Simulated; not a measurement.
# LiMnF4: one candidate structure

Aim: relax LiMnF4 from this start, structure listed in a database for this formula (Cmmm, No. 65), and see where it ends.

Computed with an electronic-structure code (DFT PBEsol, scalar-relativistic, plane waves, PAW, unless a step's input says otherwise).

**1. The system as given**

The structure is orthorhombic, space group Cmmm (No. 65). Conventional cell: a = 6.231 Å, b = 6.507 Å, c = 3.107 Å, α = 90.00°, β = 90.00°, γ = 90.00°. Li (site symmetry mmm) has 6 F at 1.98 to 2.03 Å in its first shell of neighbours. Around Mn (site symmetry mmm) lie 6 F at 1.81 to 2.01 Å. F (site symmetry m2m) has 1 Li at 1.98 Å and 2 Mn at 2.01 Å in its first shell of neighbours. Around F (site symmetry 2mm) lie 1 Mn at 1.81 Å and 2 Li at 2.03 Å.

As a file:

```cif
data_structure
_symmetry_space_group_name_H-M 'Cmmm'
_symmetry_Int_Tables_number 65
_cell_length_a 6.2315
_cell_length_b 6.5074
_cell_length_c 3.1068
_cell_angle_alpha 90.000
_cell_angle_beta 90.000
_cell_angle_gamma 90.000
_cell_volume 125.98
loop_
_atom_site_label
_atom_site_type_symbol
_atom_site_symmetry_multiplicity
_atom_site_Wyckoff_symbol
_atom_site_fract_x
_atom_site_fract_y
_atom_site_fract_z
_atom_site_occupancy
Li1 Li 2 a 0.00000 0.00000 0.00000 1
Mn1 Mn 2 c 0.50000 0.00000 0.50000 1
F1 F 4 i 0.50000 0.80360 0.00000 1
F2 F 4 h 0.20889 0.00000 0.50000 1
```

**2. Quick check of gap, pressure and forces**

Input file input.yaml:

```yaml
crystal:
  lattice:
    - [3.11572678, -3.25370924, 0.0]
    - [3.11572678, 3.25370924, 0.0]
    - [0.0, 0.0, 3.10680929]
  atoms:
    - { symbol: Li, position: [0.0, 0.0, 0.0] }
    - { symbol: Mn, position: [0.5, 0.5, 0.5], spin: 4.0 }
    - { symbol: F, position: [0.69640434, 0.30359566, 0.0] }
    - { symbol: F, position: [0.30359566, 0.69640434, 0.0] }
    - { symbol: F, position: [0.20888689, 0.20888689, 0.5] }
    - { symbol: F, position: [0.79111311, 0.79111311, 0.5] }
basis:
  ecutwfc: 420
kpoints:
  mp_grid: { grid: [4, 4, 6] }
hamiltonian:
  xc: pbesol
scf:
  occupations: { method: gaussian, width: 0.1 }
  lower_state_search: "off"
output:
  forces: true
  stress: true
  eigenvalues: true
  populations: true
magnetization:
  spin_polarized: true
```

Command:

```console
$ dft run input.yaml --threads 1 --pin off --max-ram 2560MiB --backend cpu --events-out ev --progress --plain --runs-dir out
```

Output, shortened:

```text
[...]
SCF converged after 13 iterations
an eigenvalue changed by more than its tolerance at an iteration that met the thresholds in force, so the SCF went on 1 time: the last check found none over its tolerance
Magnetization: 4.0000 μB (25.0000 up, 21.0000 down)
Absolute magnetization: 4.0958 μB (∫|ρ↑−ρ↓|, with the PAW one-centre terms)
Spin contamination: 0.0225 ħ² per cell (⟨S²⟩ above its minimum at these occupations)
Per-site moments (μB) at R_I (Å): [(0.0020257347228636595, 0.8149449034368663), (3.1330109666368515, 0.7482988530897708), (0.08044063488300054, 0.8149449034368663), (0.0804406348830005, 0.8149449034368663), (0.029392132921218644, 0.748298853089771), (0.029392132921218346, 0.7482988530897708)]
Free energy (F): -7277.826962 eV
[...]
E sigma→0 (E₀):  -7277.826058 eV
Entropy (-TS):   -0.001809 eV (-0.302 meV/atom)
Fermi energy:    5.592776 eV
[...]
--- Forces (eV/Å), atoms counted from 1 ---
  atom   1  Li     0.00000000    -0.00000000     0.00000000
  atom   2  Mn     0.00000000     0.00000000     0.00000000
  atom   3  F      0.00000000     0.13264356    -0.00000000
  atom   4  F     -0.00000000    -0.13264356     0.00000000
  atom   5  F      0.24819354     0.00000000     0.00000000
  atom   6  F     -0.24819354    -0.00000000    -0.00000000
[...]
--- Stress (GPa, compression-positive) ---
       -0.542838       0.000000       0.000000
        0.000000       0.998854       0.000000
        0.000000       0.000000       0.932695
  P = ⅓ Tr σ = 0.4629 GPa (4.629 kbar)
--- Band table (eV; the first three rows and the last of 56) ---
[...]
--- Löwdin populations: 6 sites ---
  site symbol       q [e]    m [muB]
     0     Li      2.2468     0.0025
     1     Mn     13.4413     3.6771
     2      F      7.5597     0.1060
     3      F      7.5597     0.1060
     4      F      7.5153     0.0408
     5      F      7.5153     0.0408
  spilling = 0.003519 (of n_electrons = 46.000000)
```

Run time: 12 s. Hardware: 1 thread of Arm Neoverse V1, shared host; peak memory 0.38 GiB.

By site:

| atom | moment in the atom's sphere (μB) | Löwdin electrons |
| --- | --- | --- |
| Li1 | 0.00 | 2.25 |
| Mn2 | 3.13 | 13.44 |
| F3 | 0.08 | 7.56 |
| F4 | 0.08 | 7.56 |
| F5 | 0.03 | 7.52 |
| F6 | 0.03 | 7.52 |

The Löwdin counts miss 0.16 of the 46 electrons, which the atomic orbitals do not span, so they are no charges.

The gap decides the next run's mesh: 8×8×12 points.

**3. Relaxing cell and atoms**

input.yaml: that of step 2 with these lines changed.

```diff
@@ -7,3 +7,3 @@
     - { symbol: Li, position: [0.0, 0.0, 0.0] }
-    - { symbol: Mn, position: [0.5, 0.5, 0.5], spin: 4.0 }
+    - { symbol: Mn, position: [0.5, 0.5, 0.5], spin: 3.45 }
     - { symbol: F, position: [0.69640434, 0.30359566, 0.0] }
@@ -15,3 +15,3 @@
 kpoints:
-  mp_grid: { grid: [4, 4, 6] }
+  mp_grid: { grid: [8, 8, 12] }
 hamiltonian:
@@ -20,3 +20,2 @@
   occupations: { method: gaussian, width: 0.1 }
-  lower_state_search: "off"
 output:
@@ -28 +27,6 @@
   spin_polarized: true
+relax:
+  adjacent_minimum: "off"
+  f_tol: 0.01
+  max_steps: 80
+  cell: { stress_tol: 0.05 }
```

Command:

```console
$ dft run input.yaml --threads 1 --pin off --max-ram 2560MiB --backend cpu --events-out ev --progress --plain --runs-dir out
```

Output:

```text
Warning: RAYON_NUM_THREADS=1 ignored (pool sized by the plan → 1); use --threads N
Engine: dft, aarch64-unknown-linux-gnu
Pseudopotentials: kind: paw
Pseudopotential: Li, paw, valence charge 3, recommended cutoff 420 eV (normal), Li.paw
Pseudopotential: Mn, paw, valence charge 15, recommended cutoff 420 eV (normal), Mn.paw
Pseudopotential: F, paw, valence charge 7, recommended cutoff 420 eV (normal), F.paw
Functional definition: PBEsol
  exchange = pbesol_x
  correlation = pbesol_c
Crystal: 6 atoms, lattice volume = 62.992 Å³
Basis set: ecut = 420 eV, 1235 PW (Γ), exchange–correlation on 64×64×48 points (8 copies of the dense FFT grid, shifted against one another)
Bands: 31, of which v1, the nominal top of the filled ones, is band 23 counted from 1 (22 counted from 0)
Symmetry: 8 space group operations
Space group: Cmmm (ITA 65), of the structure as read, at distance tolerance 4.0e-5 Å
Magnetic group: BNS 65.481 (UNI 579), of the structure as read, at distance tolerance 4.0e-5 Å
k-points: 147 of 768
Non-local potential: Li, projectors of the file, l = 0: 3, l = 1: 2, l = 2: 1
Non-local potential: Mn, projectors of the file, l = 0: 3, l = 1: 2, l = 2: 3, l = 3: 1
Non-local potential: F, projectors of the file, l = 0: 2, l = 1: 2, l = 2: 1
PAW form: soft (Blöchl's): semilocal exchange-correlation on the pseudo side does not see the compensation charge
PAW frozen core: Mn, regenerated for the run's functional, and the local potential with it (the file was generated under x = pbe(κ = 0.804, μ = 0.2195149727645171), c = pbe(β = 0.06672455060314922))
PAW frozen core: F, regenerated for the run's functional, and the local potential with it (the file was generated under x = pbe(κ = 0.804, μ = 0.2195149727645171), c = pbe(β = 0.06672455060314922))
PAW one-centre angular grid: Li, 110 points (default); XC on 64 Gauss nodes
PAW one-centre angular grid: Mn, 590 points (default); XC on 64 Gauss nodes
PAW one-centre angular grid: F, 110 points (default); XC on 64 Gauss nodes
Initial density: superposition of atomic densities (chi_scale 0.1, normalization cell, long waves kept (reshape's long-wave potential 0.19 eV rms))
Starting moments: Σ|m| = 3.45 μB on 1 of 6 sites
Initial wavefunctions: pseudopotential atomic-orbital guess
Functional: x = pbesol(κ = 0.804, μ = 0.12345679012345678), c = pbesol(β = 0.046)
SCF iter   1: F=—  HF=-7282.943823 eV  |F-HF|=—  |Δ(HF+E_count)|=         —  Δρ=1.62e-1 (↑1.61e-1 ↓1.62e-1)  dr2=6.39e1  dr2_m=2.96e-1  M=3.290 μB ∫|m|=3.470 μB  β_m=0.30  ethr=3.10e-3  ⟨swp⟩=5.3  Hψ=36995  notcnv=0  defer=37
Mixer restart at iter 1: flushing history
preconditioner: auto → Kerker (q_TF=auto, 2.589 Å⁻¹)  [metal: Δε(μ)=0.001 eV  Ē_g=14.792 eV  σ=0.100 eV  W_gap=0.01  n_scr=18 (ndim 8)  ℏωp=28.1 eV  f_vac=0.000  D(μ)=3.88/eV (n_scr^D=38)]
spin=Collinear: Kerker preconditioning applied to the charge; magnetization (m = ρ↑ − ρ↓) channel mixes plain (no charge-response kernel on spin).
SCF iter   2: F=—  HF=-7279.024488 eV  |F-HF|=—  |Δ(HF+E_count)|=    3.92e0  Δρ=6.70e-2 (↑6.70e-2 ↓3.11e-2)  dr2=6.71e0  dr2_m=5.41e-1  M=3.908 μB ∫|m|=3.971 μB  β_m=0.34  ethr=3.10e-3  ⟨swp⟩=4.0  Hψ=22647  notcnv=0  defer=956
SCF iter   3: F=—  HF=-7278.063272 eV  |F-HF|=—  |Δ(HF+E_count)|=   9.61e-1  Δρ=3.81e-2 (↑3.81e-2 ↓1.95e-2)  dr2=1.75e0  dr2_m=2.72e-1  M=4.000 μB ∫|m|=4.058 μB  β_m=0.61  ethr=3.10e-3  ⟨swp⟩=2.7  Hψ=14416  notcnv=0  defer=739
SCF iter   4: F=—  HF=-7277.703970 eV  |F-HF|=—  |Δ(HF+E_count)|=   3.59e-1  Δρ=1.54e-2 (↑1.20e-2 ↓1.54e-2)  dr2=2.92e-1  dr2_m=6.09e-3  M=4.000 μB ∫|m|=4.075 μB  β_m=0.81  ethr=3.10e-3  ⟨swp⟩=2.9  Hψ=19933  notcnv=0  defer=828
SCF iter   5: F=—  HF=-7277.825991 eV  |F-HF|=—  |Δ(HF+E_count)|=         —  Δρ=8.95e-3 (↑5.36e-3 ↓8.95e-3)  dr2=5.24e-2  dr2_m=1.40e-2  M=4.000 μB ∫|m|=4.085 μB  β_m=0.81  ethr=6.34e-4  ⟨swp⟩=2.9  Hψ=19239  notcnv=0  defer=888
Mixer restart at iter 5: flushing history
SCF iter   6: F=—  HF=-7277.827439 eV  |F-HF|=—  |Δ(HF+E_count)|=   1.45e-3  Δρ=4.00e-3 (↑4.00e-3 ↓3.31e-3)  dr2=1.57e-2  dr2_m=1.53e-3  M=4.000 μB ∫|m|=4.090 μB  β_m=0.78  ethr=1.14e-4  ⟨swp⟩=2.0  Hψ=15645  notcnv=0  defer=892
SCF iter   7: F=—  HF=-7277.825941 eV  |F-HF|=—  |Δ(HF+E_count)|=   1.50e-3  Δρ=1.68e-3 (↑1.12e-3 ↓1.68e-3)  dr2=3.72e-3  dr2_m=1.58e-4  M=4.000 μB ∫|m|=4.089 μB  β_m=0.79  ethr=3.41e-5  ⟨swp⟩=2.0  Hψ=17082  notcnv=0  defer=895
SCF iter   8: F=—  HF=-7277.826567 eV  |F-HF|=—  |Δ(HF+E_count)|=   6.27e-4  Δρ=6.99e-4 (↑6.98e-4 ↓6.99e-4)  dr2=1.01e-3  dr2_m=8.14e-5  M=4.000 μB ∫|m|=4.089 μB  β_m=0.89  ethr=8.08e-6  ⟨swp⟩=2.4  Hψ=15387  notcnv=0  defer=896
SCF iter   9: F=—  HF=-7277.826834 eV  |F-HF|=—  |Δ(HF+E_count)|=   2.66e-4  Δρ=3.39e-4 (↑3.39e-4 ↓2.66e-4)  dr2=2.10e-4  dr2_m=2.03e-6  M=4.000 μB ∫|m|=4.089 μB  β_m=0.83  ethr=2.20e-6  ⟨swp⟩=2.1  Hψ=14249  notcnv=0  defer=897
SCF iter  10: F=—  HF=-7277.826895 eV  |F-HF|=—  |Δ(HF+E_count)|=   6.13e-5  Δρ=1.11e-4 (↑1.11e-4 ↓1.09e-4)  dr2=2.20e-5  dr2_m=9.14e-8  M=4.000 μB ∫|m|=4.089 μB  β_m=0.82  ethr=4.56e-7  ⟨swp⟩=2.0  Hψ=15559  notcnv=0  defer=897
SCF iter  11: F=—  HF=-7277.826875 eV  |F-HF|=—  |Δ(HF+E_count)|=   1.99e-5  Δρ=6.85e-5 (↑6.85e-5 ↓6.59e-5)  dr2=6.18e-6  dr2_m=7.59e-8  M=4.000 μB ∫|m|=4.089 μB  β_m=0.88  ethr=4.79e-8  ⟨swp⟩=2.0  Hψ=13725  notcnv=0  defer=897
SCF iter  12: F=—  HF=-7277.826877 eV  |F-HF|=—  |Δ(HF+E_count)|=   1.67e-6  Δρ=1.51e-5 (↑1.51e-5 ↓1.02e-5)  dr2=5.46e-7  dr2_m=7.27e-9  M=4.000 μB ∫|m|=4.089 μB  β_m=0.94  ethr=1.34e-8  ⟨swp⟩=2.1  Hψ=13348  notcnv=0  defer=897
SCF iter  13: F=-7277.826877 eV  HF=-7277.826877 eV  |F-HF|=1.52e-8  |Δ(HF+E_count)|=   8.46e-8  Δρ=4.98e-6 (↑4.67e-6 ↓4.98e-6)  dr2=8.43e-8  dr2_m=4.14e-10  M=4.000 μB ∫|m|=4.089 μB  ethr=2.17e-10  ⟨swp⟩=8.1  Hψ=45910  notcnv=0
SCF 1 converged in 13 iterations: F = -7277.826877 eV  dr2 = 8.43e-8
relax step   1: F+E_penalty+E_count = -7277.82687676 eV  Δ(F+E_penalty+E_count) = +0.000e0 eV  max|allowed force component| = 2.513e-1 eV/Å  Δτ_max = 0.0000 Å  P = +0.463 GPa  Ω = 62.992 Å³  (13 SCF iters, dr2 threshold 1.00e-7 eV, accepted)
[... from here on, the SCF cycles and remarks between the steps are left out ...]
relax step   2: F+E_penalty+E_count = -7277.83001658 eV  Δ(F+E_penalty+E_count) = -3.140e-3 eV  max|allowed force component| = 1.431e-1 eV/Å  Δτ_max = 0.0074 Å  P = +0.313 GPa  Ω = 63.400 Å³  energy of the carried Pulay correction = -2.106e-3 eV  (7 SCF iters, dr2 threshold 6.00e-7 eV, accepted)
relax step   3: F+E_penalty+E_count = -7277.82967694 eV  Δ(F+E_penalty+E_count) = +3.396e-4 eV  max|allowed force component| = 6.148e-3 eV/Å  Δτ_max = 0.0093 Å  P = +0.018 GPa  Ω = 64.038 Å³  energy of the carried Pulay correction = -5.373e-3 eV  (7 SCF iters, dr2 threshold 6.00e-7 eV, accepted)
relax step   4: F+E_penalty+E_count = -7277.82953328 eV  Δ(F+E_penalty+E_count) = +1.437e-4 eV  max|allowed force component| = 4.521e-3 eV/Å  Δτ_max = 0.0009 Å  P = -0.001 GPa  Ω = 64.074 Å³  energy of the carried Pulay correction = -5.556e-3 eV  (6 SCF iters, dr2 threshold 2.71e-8 eV, accepted)
relax step   5: F+E_penalty+E_count = -7277.83583735 eV  Δ(F+E_penalty+E_count) = -6.304e-3 eV  max|allowed force component| = 5.021e-3 eV/Å  Δτ_max = 0.0000 Å  P = +0.191 GPa  Ω = 64.074 Å³  stress off target by 2.91e-1 GPa  SCF on the basis re-selected at this cell (its energy is not comparable with the rows above)  (8 SCF iters)
relax step   6: F+E_penalty+E_count = -7277.83505501 eV  Δ(F+E_penalty+E_count) = +7.823e-4 eV  max|allowed force component| = 3.747e-3 eV/Å  Δτ_max = 0.0026 Å  P = +0.006 GPa  Ω = 64.261 Å³  energy of the carried Pulay correction = -9.772e-4 eV  (6 SCF iters, dr2 threshold 2.12e-7 eV, accepted)
relax step   7: F+E_penalty+E_count = -7277.83605423 eV  Δ(F+E_penalty+E_count) = -9.992e-4 eV  max|allowed force component| = 3.718e-3 eV/Å  Δτ_max = 0.0000 Å  P = +0.021 GPa  Ω = 64.261 Å³  stress off target by 6.05e-2 GPa  SCF on the basis re-selected at this cell (its energy is not comparable with the rows above)  (8 SCF iters)
relax step   8: F+E_penalty+E_count = -7277.83585129 eV  Δ(F+E_penalty+E_count) = +2.029e-4 eV  max|allowed force component| = 5.271e-4 eV/Å  Δτ_max = 0.0007 Å  P = +0.005 GPa  Ω = 64.302 Å³  energy of the carried Pulay correction = -2.143e-4 eV  (7 SCF iters, dr2 threshold 9.16e-9 eV, accepted)
relax step   9: F+E_penalty+E_count = -7277.83605466 eV  Δ(F+E_penalty+E_count) = -2.034e-4 eV  max|allowed force component| = 5.115e-4 eV/Å  Δτ_max = 0.0000 Å  P = +0.007 GPa  Ω = 64.302 Å³  stress off target by 1.42e-2 GPa  SCF on the basis re-selected at this cell (its energy is not comparable with the rows above)  (6 SCF iters)
basis re-selected at this cell: Δ(F+E_penalty+E_count) = -2.034e-4 eV, ΔP = +0.002 GPa vs the last step (what re-selecting the basis moved, of the pressure what is left beyond the Pulay correction that the steps carried, after the strain that the cell walked since its last selection, with what the two solves' SCF thresholds leave and, on support functions, any second-order correction that the steps lacked; it is no measure of the basis error at this ecutwfc). This SCF's stress stands 1.42e-2 GPa from its target on what of the cell is left free (relax.cell.stress_tol is 5.00e-2 GPa) and its largest allowed force component is 5.12e-4 eV/Å (relax.f_tol is 1.00e-2 eV/Å): within both
SCF converged after 6 iterations
Magnetization: 4.0000 μB (25.0000 up, 21.0000 down)
Absolute magnetization: 4.0930 μB (∫|ρ↑−ρ↓|, with the PAW one-centre terms)
Spin contamination: 0.0218 ħ² per cell (⟨S²⟩ above its minimum at these occupations)
Per-site moments (μB) at R_I (Å): [(0.002035279520810703, 0.8332912089060751), (3.121599830361881, 0.7451242887991464), (0.08096635333385309, 0.8303780901369545), (0.08096635333385314, 0.8303780901369545), (0.03112035751514578, 0.7451242887991464), (0.03112035751514572, 0.7451242887991465)]
Free energy (F): -7277.836055 eV
Harris-Foulkes:  -7277.836055 eV  (|F-HF|=9.09e-13)
Internal energy: -7277.834695 eV  (E = F + TS)
E sigma→0 (E₀):  -7277.835375 eV
Entropy (-TS):   -0.001360 eV (-0.227 meV/atom)
Fermi energy:    5.409414 eV
--- Per-component energies (eV) ---
  E_band       = -611.332987
  E_kinetic    = 1142.404705
  E_local      = -5155.653462  (includes V_loc(G=0)·N_el)
  E_nonlocal   = 509.276024
  E_hartree    = 2012.121261
  E_xc         = -435.085445
  E_vxc        = -560.609872  (∫ρ·V_xc dr)
  E_paw        = -2064.735908  (= ΣΔE_a)
  E_vpaw       = -571.001153  (= ΣTr[D̂ρ^β])
  E_aug_tail   = 0.008245  (compensation charges beyond the density's cutoff)
  E_ewald      = -3286.509536
  E_core_change = 0.339421  (= ΣΔE_core)
  E_smearing   = -0.001360  (= −TS)
  E_closure    = -0.000000  (closes the sum)
  Σ components = -7277.836055   (vs F -7277.836055, Δ=0.00e0)
--- Forces (eV/Å), atoms counted from 1 ---
  atom   1  Li     0.00000000     0.00000000     0.00000000
  atom   2  Mn     0.00000000     0.00000000     0.00000000
  atom   3  F     -0.00000000    -0.00051153    -0.00000000
  atom   4  F      0.00000000     0.00051153     0.00000000
  atom   5  F     -0.00027104    -0.00000000     0.00000000
  atom   6  F      0.00027104     0.00000000    -0.00000000
  max |Σ_I F_I| component: 5.42e-20 eV/Å
--- Stress (GPa, compression-positive) ---
        0.004427      -0.000000       0.000000
       -0.000000       0.014151       0.000000
        0.000000       0.000000       0.002141
  P = ⅓ Tr σ = 0.0069 GPa (0.069 kbar)
--- Band table (eV; the first three rows and the last of 294) ---
  k-point 0 ↑: bands = ["-76.5923", "-45.6916", "-45.3190", "-45.2671", "-38.1533", "-18.6755", "-17.8387", "-17.8193", "-17.7973", "-2.2051", "-1.3864", "-1.2418", "-1.1207", "-0.0593", "-0.0488", "0.1332", "0.2665", "1.3744", "1.6599", "1.6902", "1.9608", "2.9753", "3.3690", "3.5147", "5.3018", "5.7960", "10.0211", "14.1938", "14.4576", "17.5323", "17.7246"]
[... 3 lines left out ...]
--- Relaxed structure (6 steps of the walk, 6 accepted, 3 SCFs on fresh bases) ---
  F+E_penalty+E_count = -7277.83605466 eV   max|allowed force component| = 5.115e-4 eV/Å   (the final SCF, on the basis selected at the relaxed cell)
  cell:  # Å, volume = 64.3018 Å³
    - [3.130532267020879, -3.293341628350089, 2.9295977637598367e-33]
    - [3.130532267020879, 3.293341628350089, -1.873906340453135e-33]
    - [5.263349697983761e-34, -2.2933166541214957e-33, 3.118446192139065]
  atoms:
    - { symbol: Li, position: [-2.1852214487132524e-20, 2.2577167182120918e-20, -6.4573549199196925e-37] }
    - { symbol: Mn, position: [0.5, 0.5, 0.5] }
    - { symbol: F, position: [0.6933054434759018, 0.3066945565240982, -2.3117330613312496e-34] }
    - { symbol: F, position: [0.3066945565240982, 0.6933054434759018, 2.2988183514914102e-34] }
    - { symbol: F, position: [0.21149284559852977, 0.21149284559852977, 0.5] }
    - { symbol: F, position: [0.7885071544014703, 0.7885071544014703, 0.5] }
--- Löwdin populations: 6 sites ---
  site symbol       q [e]    m [muB]
     0     Li      2.2445     0.0025
     1     Mn     13.4423     3.6728
     2      F      7.5612     0.1056
     3      F      7.5612     0.1056
     4      F      7.5145     0.0430
     5      F      7.5145     0.0430
  spilling = 0.003514 (of n_electrons = 46.000000)
```

Wall time 5.7 min (1 thread of Arm Neoverse V1, shared host); peak memory 0.67 GiB.

The steps of the relaxation:

| step | E - E(step 1) (eV/cell) | largest force component (eV/Å) | pressure (GPa) | volume (Å³) |
| --- | --- | --- | --- | --- |
| 1 | 0.0000 | 0.2513 | 0.46 | 62.99 |
| 2 | -0.0031 | 0.1431 | 0.31 | 63.40 |
| 3 | -0.0028 | 0.0061 | 0.02 | 64.04 |
| 4 | -0.0027 | 0.0045 | 0.00 | 64.07 |
| 5 | -0.0090 | 0.0050 | 0.19 | 64.07 |
| 6 | -0.0082 | 0.0037 | 0.01 | 64.26 |
| 7 | -0.0092 | 0.0037 | 0.02 | 64.26 |
| 8 | -0.0090 | 0.0005 | 0.01 | 64.30 |
| 9 | -0.0092 | 0.0005 | 0.01 | 64.30 |

Step 1 is the start. Steps 5, 7, 9 each repeat the geometry before them on a plane-wave basis chosen anew, so the energy can jump there without any move.

Lengths and angles in the start's conventional setting:

|  | before | after | change |
| --- | --- | --- | --- |
| a (Å) | 6.231 | 6.261 | +0.5 % |
| b (Å) | 6.507 | 6.587 | +1.2 % |
| c (Å) | 3.107 | 3.118 | +0.4 % |
| volume (Å³/atom) | 10.50 | 10.72 | +2.1 % |
| shortest distance (Å) | 1.814 | 1.806 | -0.4 % |
| space group (0.01 Å) | Cmmm | Cmmm | same |

The run keeps the 8 symmetry operations of the start, so it could not have lowered the symmetry.

Per atom:

| atom | moment in the atom's sphere (μB) | Löwdin electrons |
| --- | --- | --- |
| Li1 | 0.00 | 2.24 |
| Mn2 | 3.12 | 13.44 |
| F3 | 0.08 | 7.56 |
| F4 | 0.08 | 7.56 |
| F5 | 0.03 | 7.51 |
| F6 | 0.03 | 7.51 |

The Löwdin counts miss 0.16 of the 46 electrons, which the atomic orbitals do not span, so they are no charges.

[end of part 1 of 2]
